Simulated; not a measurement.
# MoS₂: a line through a two-coordinate scan, part 2 of 2

Aim: follow the energy of MoS₂ (P-6m2, No. 187; 6 atoms in the cell) along one coordinate, amplitude of mode 9 (297 cm⁻¹), with the other held at amplitude of mode 15 (375 cm⁻¹) = 0.000 Å.

DFT PBE, scalar-relativistic, plane waves, PAW. Earlier steps stand in the parts before.

## (9) Point (−0.013 Å, 0.000 Å)

File input.yaml:

```yaml
crystal:
  lattice:
    - [-3.1846304049, 0.0, 0.0]
    - [0.0, 5.5159416646, 0.0]
    - [1.5923152025, -2.7579708323, -17.3349242269]
  atoms:
    - { symbol: Mo, position: [1.0, 0.0, 0.0] }
    - { symbol: Mo, position: [0.5, 0.5, 0.0] }
    - { symbol: S, position: [0.9590683626, 0.2882567879, 0.9098469092] }
    - { symbol: S, position: [0.4507785466, 0.7882567879, 0.9098469092] }
    - { symbol: S, position: [0.5492214534, 0.8784098787, 0.0901530908] }
    - { symbol: S, position: [0.0409316374, 0.3784098787, 0.0901530908] }
basis:
  ecutwfc: 420
kpoints:
  mp_grid: { grid: [8, 8, 8] }
hamiltonian:
  xc: pbe
  pseudopotentials: { kind: paw, paw: { folder: soft_1 } }
scf:
  occupations: { method: gaussian, width: 0.05 }
output:
  forces: true
  stress: true
  eigenvalues: true
  write_density: true
  write_potential: true
  elf: true
  volumetric_format: npy
```

Started as:

```
$ dft run input.yaml --threads 4 --pin off --max-ram 8192MiB --backend cpu --events-out ev --progress --plain --runs-dir out
```

The program printed:

```text
Warning: RAYON_NUM_THREADS=4 ignored (pool sized by the plan → 4); use --threads N
Engine: dft, x86_64-unknown-linux-gnu
Pseudopotentials: kind: paw
Pseudopotential: Mo, paw, valence charge 14, recommended cutoff 420 eV (normal), <dir>
Pseudopotential: S, paw, valence charge 6, recommended cutoff 420 eV (normal), <dir>
Functional definition: PBE
  parameter kappa = 0.804
  parameter beta = 0.06672455060314922
  exchange = pbe_x(kappa = kappa, mu = beta*pi^2/3)
  correlation = pbe_c(beta = beta)
Crystal: 6 atoms, lattice volume = 304.509 Å³
Basis set: ecut = 420 eV, 6009 PW (Γ), exchange–correlation on 48×80×240 points (8 copies of the dense FFT grid, shifted against one another)
Bands: 32, of which v1, the nominal top of the filled ones, is band 26 counted from 1 (25 counted from 0)
Symmetry: 4 space group operations
Space group: Ima2 (ITA 46), of the structure as read, at distance tolerance 6.7e-5 Å
k-points: 95 of 512 (time reversal used)
Non-local potential: Mo, projectors of the file, l = 0: 3, l = 1: 2, l = 2: 2, l = 3: 1
Non-local potential: S, projectors of the file, l = 0: 2, l = 1: 2, l = 2: 1
PAW form: soft (Blöchl's): semilocal exchange-correlation on the pseudo side does not see the compensation charge
PAW one-centre angular grid: Mo, 590 points (default); XC on 64 Gauss nodes
PAW one-centre angular grid: S, 110 points (default); XC on 64 Gauss nodes
Initial density: superposition of atomic densities (neutral atoms: chi_scale 0, normalization atom)
Initial wavefunctions: pseudopotential atomic-orbital guess
Functional: x = pbe(κ = 0.804, μ = 0.2195149727645171), c = pbe(β = 0.06672455060314922)
SCF iter   1: F=—  HF=-13528.697867 eV  |F-HF|=—  |Δ(HF+E_count)|=         —  Δρ=5.32e-2  dr2=1.35e1  ethr=3.10e-3  ⟨swp⟩=10.5  Hψ=18785  notcnv=0
preconditioner: auto → Resta (q_TF=auto, 2.032 Å⁻¹)  ε∞=3.2  [insulator: Δε(μ)=1.841 eV  Ē_g=8.538 eV  σ=0.050 eV  W_gap=1.00  n_scr=34 (ndim 8)  ℏωp=12.8 eV  f_vac=0.606  D(μ)=0.00/eV (n_scr^D=0)  ε∞_Penn≈3.2  vacuum switching on, ρ_ref=5.3e-3 e/Å³]
SCF iter   2: F=—  HF=-13526.863826 eV  |F-HF|=—  |Δ(HF+E_count)|=    1.83e0  Δρ=3.15e-2  dr2=8.76e0  ethr=3.10e-3  ⟨swp⟩=4.0  Hψ=8832  notcnv=0  defer=159
SCF iter   3: F=—  HF=-13525.805309 eV  |F-HF|=—  |Δ(HF+E_count)|=    1.06e0  Δρ=1.30e-2  dr2=4.69e-1  ethr=3.10e-3  ⟨swp⟩=3.8  Hψ=7487  notcnv=0  defer=154
SCF iter   4: F=—  HF=-13525.705523 eV  |F-HF|=—  |Δ(HF+E_count)|=   9.98e-2  Δρ=3.50e-3  dr2=6.93e-2  ethr=9.02e-4  ⟨swp⟩=2.3  Hψ=4939  notcnv=0  defer=154
SCF iter   5: F=—  HF=-13525.698323 eV  |F-HF|=—  |Δ(HF+E_count)|=   7.20e-3  Δρ=9.01e-4  dr2=4.07e-3  ethr=1.33e-4  ⟨swp⟩=2.2  Hψ=5078  notcnv=0  defer=150
SCF iter   6: F=—  HF=-13525.697770 eV  |F-HF|=—  |Δ(HF+E_count)|=   5.52e-4  Δρ=1.34e-4  dr2=1.09e-4  ethr=7.84e-6  ⟨swp⟩=2.3  Hψ=4916  notcnv=0  defer=150
SCF iter   7: F=—  HF=-13525.697793 eV  |F-HF|=—  |Δ(HF+E_count)|=   2.31e-5  Δρ=9.03e-5  dr2=4.05e-5  ethr=2.09e-7  ⟨swp⟩=2.1  Hψ=5473  notcnv=0  defer=150
SCF iter   8: F=—  HF=-13525.697803 eV  |F-HF|=—  |Δ(HF+E_count)|=   9.47e-6  Δρ=2.75e-5  dr2=4.89e-6  ethr=7.80e-8  ⟨swp⟩=2.3  Hψ=4409  notcnv=0  defer=150
SCF iter   9: F=-13525.697802 eV  HF=-13525.697802 eV  |F-HF|=4.15e-8  |Δ(HF+E_count)|=   8.37e-7  Δρ=3.04e-6  dr2=5.47e-8  ethr=1.92e-10  ⟨swp⟩=19.2  Hψ=31184  notcnv=0
SCF 1 converged in 9 iterations: F = -13525.697802 eV  dr2 = 5.47e-8
SCF converged after 9 iterations
Free energy (F): -13525.697802 eV
Harris-Foulkes:  -13525.697802 eV  (|F-HF|=4.15e-8)
Internal energy: -13525.697802 eV  (E = F + TS)
E sigma→0 (E₀):  -13525.697802 eV
Fermi energy:    0.606983 eV
--- Per-component energies (eV) ---
  E_band       = -856.130215
  E_kinetic    = 1266.085677
  E_local      = -26036.504708  (includes V_loc(G=0)·N_el)
  E_nonlocal   = 433.486069
  E_hartree    = 12303.855755
  E_xc         = -707.906461
  E_vxc        = -770.083193  (∫ρ·V_xc dr)
  E_paw        = -8857.033262  (= ΣΔE_a)
  E_vpaw       = -356.792590  (= ΣTr[D̂ρ^β])
  E_aug_tail   = 0.000090  (compensation charges beyond the density's cutoff)
  E_ewald      = 8072.319039
  E_smearing   = -0.000000  (= −TS)
  E_closure    = 0.000000  (closes the sum)
  Σ components = -13525.697802   (vs F -13525.697802, Δ=0.00e0)
--- Forces (eV/Å), atoms counted from 1 ---
  atom   1  Mo     0.00000000     0.00188130    -0.00000000
  atom   2  Mo     0.00000000     0.00188130    -0.00000000
  atom   3  S      0.13723739    -0.00094248     0.00056541
  atom   4  S     -0.13723739    -0.00094248     0.00056541
  atom   5  S      0.13723739    -0.00094248    -0.00056541
  atom   6  S     -0.13723739    -0.00094248    -0.00056541
  max |Σ_I F_I| component: 7.31e-6 eV/Å
--- Stress (GPa, compression-positive) ---
        0.002349       0.000000       0.000000
        0.000000       0.007031      -0.000000
        0.000000      -0.000000       0.001939
  P = ⅓ Tr σ = 0.0038 GPa (0.038 kbar)
--- Band table (eV; the first three rows and the last of 95) ---
  k-point 0: bands = ["-61.1248", "-61.0877", "-35.4192", "-35.2563", "-35.1819", "-35.1365", "-35.0513", "-35.0511", "-14.3258", "-13.0218", "-12.4666", "-12.2807", "-5.9981", "-5.8411", "-5.0130", "-4.2994", "-3.4044", "-2.8570", "-2.8563", "-2.1091", "-2.0146", "-1.7552", "-1.7549", "-1.2234", "-0.8741", "-0.2496", "1.9822", "2.4757", "2.5057", "2.5225", "2.7453", "2.7528"]
  k-point 1: bands = ["-61.1248", "-61.0877", "-35.4192", "-35.2563", "-35.1819", "-35.1365", "-35.0512", "-35.0511", "-14.3258", "-13.0218", "-12.4666", "-12.2807", "-5.9981", "-5.8411", "-5.0130", "-4.2995", "-3.4044", "-2.8570", "-2.8563", "-2.1091", "-2.0146", "-1.7552", "-1.7549", "-1.2234", "-0.8741", "-0.2496", "1.9822", "2.4757", "2.5057", "2.5225", "2.7453", "2.7528"]
  k-point 2: bands = ["-61.1248", "-61.0877", "-35.4192", "-35.2563", "-35.1819", "-35.1365", "-35.0512", "-35.0511", "-14.3258", "-13.0218", "-12.4666", "-12.2807", "-5.9981", "-5.8411", "-5.0130", "-4.2995", "-3.4044", "-2.8570", "-2.8563", "-2.1091", "-2.0146", "-1.7552", "-1.7549", "-1.2234", "-0.8741", "-0.2496", "1.9822", "2.4757", "2.5057", "2.5225", "2.7453", "2.7528"]
  k-point 94: bands = ["-61.0877", "-61.0877", "-35.4194", "-35.4194", "-35.1818", "-35.1818", "-35.1364", "-35.1364", "-12.4675", "-12.4675", "-12.2802", "-12.2802", "-5.9972", "-5.9972", "-5.0128", "-5.0128", "-4.2995", "-4.2995", "-3.4045", "-3.4045", "-2.1100", "-2.1100", "-1.2270", "-1.2270", "-0.8765", "-0.8765", "1.9821", "1.9821", "2.4928", "2.4928", "3.6076", "3.6076"]
```

Wall time 14 s (4 threads of Intel Xeon 6975P-C (Granite Rapids), shared host); peak memory 1.1 GiB.

Axes a, b and c in the maps are those of this run's conventional cell (a, b, c = 34.670, 3.185, 5.516 Å).

Density in a lattice plane of the grid's cell (edges 34.67 and 5.52 Å, at 0.000 of the third edge), which holds Mo and S.

Ten even steps from '0' (0.00 e/Å³) to '9' (6.99 e/Å³):
```
100000000000100000000000
000000000000000000000000
000000000000000000000000
000000000000000000000000
110000000001110000000001
900000000000900000000000
```
Columns run along the first of these edges and rows up along the second, over one cell in 24 and 6 even steps from the bottom left corner. Atoms in the plane (fractional): Mo at (0.00, 0.00), Mo at (0.50, 0.00), S at (0.95, 0.33), S at (0.45, 0.33), S at (0.55, 0.33), S at (0.05, 0.33).

ELF in the same plane.

Values, 6 rows by 12 columns:
```
0.43 0.02 0.00 0.00 0.00 0.02 0.43 0.02 0.00 0.00 0.00 0.02
0.45 0.01 0.00 0.00 0.00 0.01 0.45 0.01 0.00 0.00 0.00 0.01
0.28 0.53 0.00 0.00 0.00 0.53 0.28 0.53 0.00 0.00 0.00 0.53
0.17 0.89 0.00 0.00 0.00 0.89 0.17 0.89 0.00 0.00 0.00 0.89
0.33 0.51 0.00 0.00 0.00 0.51 0.33 0.51 0.00 0.00 0.00 0.51
0.29 0.01 0.00 0.00 0.00 0.01 0.29 0.01 0.00 0.00 0.00 0.01
```
Columns run along the first of these edges and rows up along the second, over one cell in 12 and 6 even steps from the bottom left corner. Atoms in the plane (fractional): Mo at (0.00, 0.00), Mo at (0.50, 0.00), S at (0.95, 0.33), S at (0.45, 0.33), S at (0.55, 0.33), S at (0.05, 0.33).

Both are smooth fields of the valence electrons: close to the nuclei they are not physical.

Maxima of ELF outside the ion cores: 0.95 beside S, off the lines to its neighbours, 1.0 Å from S; 0.86 on the S–Mo line, 0.8 Å from S; 0.45 between the atoms, 1.8 Å from Mo.

Energy on the map's scale: 3.6 meV.

## (10) The line in numbers

The summary covers parts 1 to 2.

| amplitude of mode 9 (297 cm⁻¹), largest displacement (Å) | step | energy (meV) | slope (meV per Å) | pressure (GPa) | largest force on an atom (eV/Å) |
| --- | --- | --- | --- | --- | --- |
| −0.066 | 3 | 90 | −2735 | 0.106 | 0.69 |
| −0.053 | 5 | 58 | −2191 | 0.068 | 0.55 |
| −0.040 | 6 | 33 | −1645 | 0.038 | 0.41 |
| −0.026 | 7 | 14 | −1097 | 0.017 | 0.27 |
| −0.013 | 9 | 3.6 | −549 | 0.004 | 0.14 |
| 0.000 | – | 0 | 0 | 0.000 | 0.00 |
| 0.013 | – | 3.6 | 549 | 0.004 | 0.14 |
| 0.026 | – | 14 | 1097 | 0.017 | 0.27 |
| 0.040 | – | 33 | 1645 | 0.038 | 0.41 |
| 0.053 | – | 58 | 2191 | 0.068 | 0.55 |
| 0.066 | – | 90 | 2735 | 0.106 | 0.69 |

Energies count from the relaxed high-symmetry cell. Rows without a step come from runs not printed here or follow by symmetry. Slopes come from the forces (and the stress, where the cell changes), not from differences of energies.

```tsv
run	outcome
step 4, run with occupations.method cold, occupations.width 0.001, ecutwfc left out (against step 3)	0.0 meV/atom
step 8, run with ecutwfc 700 eV (against step 7)	-0.7 meV/atom
```

What this shows: The lowest point of the line is at 0.000 Å, 0 meV from the zero. A fit to energies and slopes at the lowest point and its two neighbours puts the minimum at 0.0000 Å, with a curvature of about 42000 meV per Å². The highest point computed, at −0.066 Å, lies 90 meV above the lowest. This is one cut through a surface in two coordinates; it holds the lowest point sampled, which need not be a minimum.
